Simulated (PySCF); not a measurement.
# TMS-CH2F: NMR shifts at several levels of theory

Aim: compute the NMR shifts of TMS-CH2F (`C[Si](C)(C)CF`) at several levels, and see how far they spread and what each costs.

Computed with PySCF 2.14.0, with density-fitted response routines of our own, on a single molecule in the gas phase. Atoms are numbered from 0 throughout.

**What was measured.**

From G. Saielli, R. Bini, A. Bagno, Computational 19F NMR. 2. Organic compounds, RSC Adv. 2014, ESI (exp. from Berger-Braun-Kalinowski 1994 and Everett 1995): 19F shift of F5 against CFCl3 (phase not stated) -277 ppm.

The runs below are set against these values where they give the same quantity.

## 1. The molecule as given

17 atoms, charge 0, multiplicity 1; geometry from: GFN2-xTB.

Bonds of the start (Å): C0–Si1 1.91, Si1–C2 1.90, Si1–C3 1.91, Si1–C4 1.93, C4–F5 1.38, C0–H6 1.08, C0–H7 1.09, C0–H8 1.09, C2–H9 1.09, C2–H10 1.09, C2–H11 1.09, C3–H12 1.09, C3–H13 1.09, C3–H14 1.09, C4–H15 1.09, C4–H16 1.09.

## 2. Optimising the geometry at PBE0-D3(BJ)/def2-SVP

The job: settings as JSON, then the geometry in Å.

```
{"job": {"xc": "PBE0", "basis": "def2-SVP", "d3": "d3bj", "grid": 1, "kind": "geom"}, "charge": 0, "multiplicity": 1}
C     -0.641110    -1.816410     0.193410
Si    -0.004980    -0.036670    -0.048610
C     -1.183730     0.967060    -1.158470
C      1.770010    -0.031720    -0.741400
C      0.028050     0.796780     1.694790
F      0.418400     2.119580     1.588610
H     -0.732520    -2.324080    -0.761080
H      0.034070    -2.400160     0.811280
H     -1.617830    -1.831990     0.666990
H     -0.864750     2.002700    -1.229590
H     -1.220230     0.563650    -2.166030
H     -2.197920     0.965190    -0.769240
H      2.158300     0.980320    -0.807830
H      1.806290    -0.464780    -1.736480
H      2.448130    -0.600670    -0.111600
H     -0.952470     0.808310     2.176370
H      0.738280     0.326950     2.379070
```

On the command line:

```console
$ OMP_NUM_THREADS=1 python probes_run.py task.json out
```

This one command runs all jobs of the session in turn.

The program printed:

```text
step   0  E = -547.71847184  max force = 0.017045
step   1  E = -547.72178681  max force = 0.002533
step   2  E = -547.72185184  max force = 0.000970
step   3  E = -547.72188166  max force = 0.000445
step   4  E = -547.72189947  max force = 0.000804
step   5  E = -547.72191435  max force = 0.000899
step   6  E = -547.72192307  max force = 0.000563
step   7  E = -547.72192844  max force = 0.000323
optimisation converged
```

Run time: 59 s. Hardware: 1 thread of Arm Neoverse V2, shared host; peak memory 0.57 GiB.

Relaxation path:

| step | energy from step 0 (eV) | largest force component (eV/Å) |
| --- | --- | --- |
| 0 | 0.0000 | 0.8765 |
| 1 | -0.0902 | 0.1303 |
| 2 | -0.0920 | 0.0499 |
| 3 | -0.0928 | 0.0229 |
| 4 | -0.0933 | 0.0413 |
| 5 | -0.0937 | 0.0462 |
| 6 | -0.0939 | 0.0290 |
| 7 | -0.0941 | 0.0166 |

Close pairs (by a distance rule), those that changed most:

| bond | before (Å) | after (Å) | change (Å) |
| --- | --- | --- | --- |
| Si1–C3 | 1.905 | 1.878 | -0.028 |
| Si1–C2 | 1.905 | 1.878 | -0.027 |
| Si1–C4 | 1.933 | 1.906 | -0.027 |
| C0–Si1 | 1.905 | 1.882 | -0.024 |
| C0–H6 | 1.085 | 1.102 | +0.017 |
| C0–H7 | 1.086 | 1.102 | +0.016 |
| C0–H8 | 1.086 | 1.102 | +0.016 |
| C3–H13 | 1.086 | 1.101 | +0.016 |

The end geometry stands in the next job.

| at the end point | value |
| --- | --- |
| point group (found at 0.08 Å tolerance) | Cs |
| rotational constants (GHz, main isotopes) | 3.086, 1.867, 1.864 |
| dipole moment (D) | 1.80 |

## 3. NMR shieldings: KT2/pcSseg-1

The job: settings as JSON, then the geometry in Å.

```
{"job": {"kind": "nmr", "xc": "KT2", "basis": "pcSseg-1", "pop": false}, "charge": 0, "multiplicity": 1}
C     -0.657004    -1.804572     0.210561
Si    -0.016283    -0.051669    -0.028757
C     -1.162232     0.949332    -1.128914
C      1.722327    -0.052286    -0.737498
C      0.062169     0.829107     1.659722
F      0.555273     2.113591     1.463193
H     -0.716240    -2.323450    -0.759787
H      0.007318    -2.393436     0.862664
H     -1.665415    -1.812012     0.653708
H     -0.829104     1.998631    -1.156487
H     -1.169630     0.565372    -2.161219
H     -2.197625     0.933415    -0.753288
H      2.113161     0.976835    -0.764831
H      1.741007    -0.453457    -1.763104
H      2.407704    -0.657567    -0.123330
H     -0.932949     0.903300     2.135341
H      0.723515     0.302925     2.372215
```

With the program's defaults for keys left out, this is: GIAO KT2/pcSseg-1 NMR shielding, non-relativistic, gas phase.

The program printed:

```text
coarse grid: 13880 points
cycle   1  E = -554.7209554323  dE =  1.622e-01  |g| = 8.237e-01  |ddm| = 3.517e+00
cycle   2  E = -554.5048737206  dE =  2.161e-01  |g| = 1.320e+00  |ddm| = 1.938e+00
cycle   3  E = -554.8668438964  dE = -3.620e-01  |g| = 1.655e-01  |ddm| = 1.310e+00
cycle   4  E = -554.8718761749  dE = -5.032e-03  |g| = 4.711e-02  |ddm| = 1.529e-01
cycle   5  E = -554.8723171056  dE = -4.409e-04  |g| = 7.423e-03  |ddm| = 3.937e-02
cycle   6  E = -554.8723289492  dE = -1.184e-05  |g| = 3.590e-03  |ddm| = 1.164e-02
cycle   7  E = -554.8723320276  dE = -3.078e-06  |g| = 5.960e-04  |ddm| = 4.327e-03
final grid: 127456 points
cycle   8  E = -554.9378306937  dE = -1.347e-04  |g| = 2.903e-02  |ddm| = 4.002e-02
cycle   9  E = -554.9375574993  dE =  2.732e-04  |g| = 4.861e-02  |ddm| = 5.160e-02
cycle  10  E = -554.9379673620  dE = -4.099e-04  |g| = 4.936e-03  |ddm| = 3.581e-02
cycle  11  E = -554.9379710984  dE = -3.736e-06  |g| = 1.120e-03  |ddm| = 4.741e-03
cycle  12  E = -554.9379714183  dE = -3.200e-07  |g| = 1.530e-04  |ddm| = 9.860e-04
cycle  13  E = -554.9379714236  dE = -5.275e-09  |g| = 5.286e-05  |ddm| = 2.223e-04
cycle  14  E = -554.9379714244  dE = -7.456e-10  |g| = 9.295e-06  |ddm| = 6.275e-05
converged SCF energy = -554.9379714244

GIAO shielding tensors (ppm)
atom      isotropic    diamagn.    paramagn.     s11        s22        s33       span
  0 C      187.535     255.416     -67.881    182.683    187.604    192.317      9.634
  1 Si     364.065     884.816    -520.751    350.797    361.024    380.374     29.577
  2 C      187.126     254.632     -67.505    180.771    186.016    194.592     13.821
  3 C      187.174     254.637     -67.464    180.835    185.985    194.702     13.867
  4 C      103.354     252.061    -148.707     56.998     80.531    172.533    115.536
  5 F      461.890     474.476     -12.586    422.654    455.463    507.554     84.899
  6 H       31.131      30.976       0.155     27.135     28.661     37.597     10.463
  7 H       31.325      31.030       0.294     26.865     28.805     38.304     11.439
  8 H       31.326      31.021       0.306     26.882     28.796     38.302     11.420
  9 H       30.690      30.864      -0.174     26.208     28.828     37.034     10.826
 10 H       31.240      30.897       0.344     27.065     28.844     37.812     10.747
 11 H       31.222      30.986       0.236     27.101     28.225     38.341     11.241
 12 H       30.686      30.867      -0.181     26.201     28.833     37.025     10.824
 13 H       31.243      30.901       0.341     27.082     28.838     37.809     10.727
 14 H       31.221      30.992       0.229     27.104     28.212     38.348     11.244
 15 H       26.753      30.605      -3.852     22.479     27.299     30.483      8.004
 16 H       26.756      30.601      -3.845     22.446     27.320     30.500      8.054
```

Wall time 23 s (1 thread of Arm Neoverse V2, shared host); peak memory 0.61 GiB.

The references, computed at this level on geometries of the same kind, shield at (ppm): 1H TMS 31.18, 13C TMS 183.2, 29Si TMS 361.0, 19F CFCl3 138.6. Their shielding less the atom's gives the shift. The references are single molecules in the gas phase, so shifts against H2O, NH3, PH3, H3PO4 or CFCl3 are not on the usual liquid scales and can be off by tens of ppm. Atoms listed in one row are averaged.

| atoms | environment | σ (ppm) | δ (ppm) | measured |
| --- | --- | --- | --- | --- |
| C4 | sp3 CH2 bonded to F and Si | 103.4 | 79.9 | – |
| C0, C2, C3 | methyl carbon bonded to Si | 187.3 | -4.1 | – |
| H15, H16 | hydrogen on an sp3 CH2 bonded to F and Si | 26.75 | 4.42 | – |
| H6, H7, H8, H9, H10 and 4 more | hydrogen on a methyl carbon bonded to Si | 31.12 | 0.06 | – |
| Si1 | silicon bonded to 4 C | 364.1 | -3.0 | – |
| F5 | fluorine on an sp3 carbon | 461.9 | -323.3 | -277.0 |

Measured data from: G. Saielli, R. Bini, A. Bagno, Computational 19F NMR. 2. Organic compounds, RSC Adv. 2014, ESI (exp. from Berger-Braun-Kalinowski 1994 and Everett 1995), against CFCl3.

## 4. Nuclear shieldings: KT3/pcSseg-1

Settings changed since step 3:

```diff
@@ -1,2 +1,2 @@
-{"job": {"kind": "nmr", "xc": "KT2", "basis": "pcSseg-1", "pop": false}, "charge": 0, "multiplicity": 1}
+{"job": {"kind": "nmr", "xc": "KT3", "basis": "pcSseg-1", "pop": false}, "charge": 0, "multiplicity": 1}
 C     -0.657004    -1.804572     0.210561
```

With the program's defaults for keys left out, this is: GIAO KT3/pcSseg-1 NMR shielding, non-relativistic, gas phase.

The program printed:

```text
coarse grid: 13880 points
cycle   1  E = -554.2098956064  dE =  1.369e-01  |g| = 8.441e-01  |ddm| = 3.523e+00
cycle   2  E = -553.9889051845  dE =  2.210e-01  |g| = 1.331e+00  |ddm| = 2.023e+00
cycle   3  E = -554.3646026461  dE = -3.757e-01  |g| = 1.603e-01  |ddm| = 1.356e+00
cycle   4  E = -554.3693271626  dE = -4.725e-03  |g| = 4.867e-02  |ddm| = 1.481e-01
cycle   5  E = -554.3697985047  dE = -4.713e-04  |g| = 7.469e-03  |ddm| = 4.070e-02
cycle   6  E = -554.3698109910  dE = -1.249e-05  |g| = 3.415e-03  |ddm| = 1.171e-02
cycle   7  E = -554.3698137554  dE = -2.764e-06  |g| = 6.120e-04  |ddm| = 4.259e-03
final grid: 127456 points
cycle   8  E = -554.4255656439  dE = -1.733e-04  |g| = 2.424e-02  |ddm| = 4.488e-02
cycle   9  E = -554.4254058056  dE =  1.598e-04  |g| = 3.943e-02  |ddm| = 4.175e-02
cycle  10  E = -554.4256390802  dE = -2.333e-04  |g| = 3.957e-03  |ddm| = 2.948e-02
cycle  11  E = -554.4256414087  dE = -2.328e-06  |g| = 8.308e-04  |ddm| = 3.629e-03
cycle  12  E = -554.4256416020  dE = -1.933e-07  |g| = 1.221e-04  |ddm| = 1.001e-03
cycle  13  E = -554.4256416049  dE = -2.965e-09  |g| = 4.916e-05  |ddm| = 1.718e-04
cycle  14  E = -554.4256416057  dE = -7.149e-10  |g| = 4.714e-06  |ddm| = 6.566e-05
converged SCF energy = -554.4256416057

GIAO shielding tensors (ppm)
atom      isotropic    diamagn.    paramagn.     s11        s22        s33       span
  0 C      186.235     254.629     -68.394    181.723    186.381    190.601      8.878
  1 Si     368.530     884.000    -515.470    355.134    365.245    385.211     30.077
  2 C      185.873     253.891     -68.018    180.123    184.959    192.538     12.415
  3 C      185.916     253.898     -67.982    180.179    184.935    192.633     12.453
  4 C      104.009     251.600    -147.591     58.655     81.565    171.806    113.150
  5 F      456.410     474.447     -18.036    421.570    447.293    500.368     78.798
  6 H       31.279      31.124       0.154     27.395     28.847     37.594     10.199
  7 H       31.462      31.186       0.276     27.144     28.991     38.253     11.109
  8 H       31.465      31.178       0.287     27.161     28.982     38.252     11.091
  9 H       30.838      31.046      -0.207     26.480     29.009     37.025     10.545
 10 H       31.384      31.064       0.320     27.322     29.032     37.798     10.476
 11 H       31.347      31.148       0.199     27.350     28.419     38.273     10.923
 12 H       30.834      31.048      -0.214     26.473     29.014     37.015     10.542
 13 H       31.386      31.070       0.317     27.338     29.026     37.796     10.458
 14 H       31.346      31.156       0.190     27.353     28.407     38.279     10.926
 15 H       26.985      30.778      -3.793     22.766     27.514     30.673      7.907
 16 H       26.987      30.774      -3.787     22.735     27.536     30.690      7.955
```

Wall time 24 s (1 thread of Arm Neoverse V2, shared host); peak memory 0.58 GiB.

In short: δ C4 78.3, C0 -3.7, Si1 -3.0, F5 -307.0, H15 4.33, H6 0.06 ppm (means over like atoms).

## 5. NMR shieldings: B97-D/pcSseg-1

Settings changed since step 4:

```diff
@@ -1,2 +1,2 @@
-{"job": {"kind": "nmr", "xc": "KT3", "basis": "pcSseg-1", "pop": false}, "charge": 0, "multiplicity": 1}
+{"job": {"kind": "nmr", "xc": "B97-D", "basis": "pcSseg-1", "pop": false}, "charge": 0, "multiplicity": 1}
 C     -0.657004    -1.804572     0.210561
```

Level: GIAO B97-D/pcSseg-1 NMR shielding, non-relativistic, gas phase.

The program printed:

```text
coarse grid: 13880 points
cycle   1  E = -548.0073772475  dE =  1.158e-01  |g| = 8.210e-01  |ddm| = 3.540e+00
cycle   2  E = -547.8006040365  dE =  2.068e-01  |g| = 1.280e+00  |ddm| = 1.846e+00
cycle   3  E = -548.1579272209  dE = -3.573e-01  |g| = 1.465e-01  |ddm| = 1.210e+00
cycle   4  E = -548.1616623740  dE = -3.735e-03  |g| = 4.519e-02  |ddm| = 1.263e-01
cycle   5  E = -548.1620450106  dE = -3.826e-04  |g| = 7.983e-03  |ddm| = 3.615e-02
cycle   6  E = -548.1620602758  dE = -1.527e-05  |g| = 3.349e-03  |ddm| = 1.254e-02
cycle   7  E = -548.1620627327  dE = -2.457e-06  |g| = 6.098e-04  |ddm| = 3.853e-03
final grid: 127456 points
cycle   8  E = -548.1910845222  dE = -4.941e-05  |g| = 2.034e-02  |ddm| = 3.839e-02
cycle   9  E = -548.1909415317  dE =  1.430e-04  |g| = 3.558e-02  |ddm| = 3.656e-02
cycle  10  E = -548.1911472853  dE = -2.058e-04  |g| = 2.476e-03  |ddm| = 2.524e-02
cycle  11  E = -548.1911481905  dE = -9.052e-07  |g| = 7.696e-04  |ddm| = 2.220e-03
cycle  12  E = -548.1911483446  dE = -1.541e-07  |g| = 9.666e-05  |ddm| = 6.955e-04
cycle  13  E = -548.1911483464  dE = -1.747e-09  |g| = 3.393e-05  |ddm| = 1.258e-04
cycle  14  E = -548.1911483467  dE = -2.992e-10  |g| = 5.348e-06  |ddm| = 3.936e-05
converged SCF energy = -548.1911483467

GIAO shielding tensors (ppm)
atom      isotropic    diamagn.    paramagn.     s11        s22        s33       span
  0 C      183.255     254.365     -71.109    178.698    183.523    187.545      8.847
  1 Si     349.443     882.831    -533.388    335.514    346.222    366.592     31.079
  2 C      182.864     253.656     -70.792    177.004    181.894    189.693     12.689
  3 C      182.908     253.666     -70.757    177.067    181.865    189.794     12.727
  4 C       98.331     251.067    -152.735     51.420     75.402    168.172    116.751
  5 F      462.640     473.934     -11.294    421.740    455.461    510.718     88.977
  6 H       31.365      31.126       0.239     27.557     28.997     37.541      9.984
  7 H       31.557      31.187       0.370     27.311     29.155     38.204     10.893
  8 H       31.560      31.178       0.382     27.329     29.146     38.203     10.875
  9 H       30.931      31.062      -0.131     26.656     29.177     36.960     10.304
 10 H       31.472      31.076       0.397     27.490     29.181     37.746     10.257
 11 H       31.443      31.157       0.285     27.526     28.575     38.228     10.702
 12 H       30.927      31.065      -0.138     26.650     29.182     36.950     10.301
 13 H       31.475      31.081       0.394     27.506     29.175     37.745     10.239
 14 H       31.442      31.165       0.277     27.530     28.563     38.234     10.704
 15 H       27.008      30.693      -3.685     22.780     27.544     30.700      7.920
 16 H       27.010      30.689      -3.679     22.749     27.564     30.717      7.968
```

Wall time 24 s (1 thread of Arm Neoverse V2, shared host); peak memory 0.59 GiB.

This run: δ C4 80.8, C0 -3.8, Si1 -2.2, F5 -307.9, H15 4.40, H6 0.06 ppm (means over like atoms).

(Part 1 of 2 ends here.)
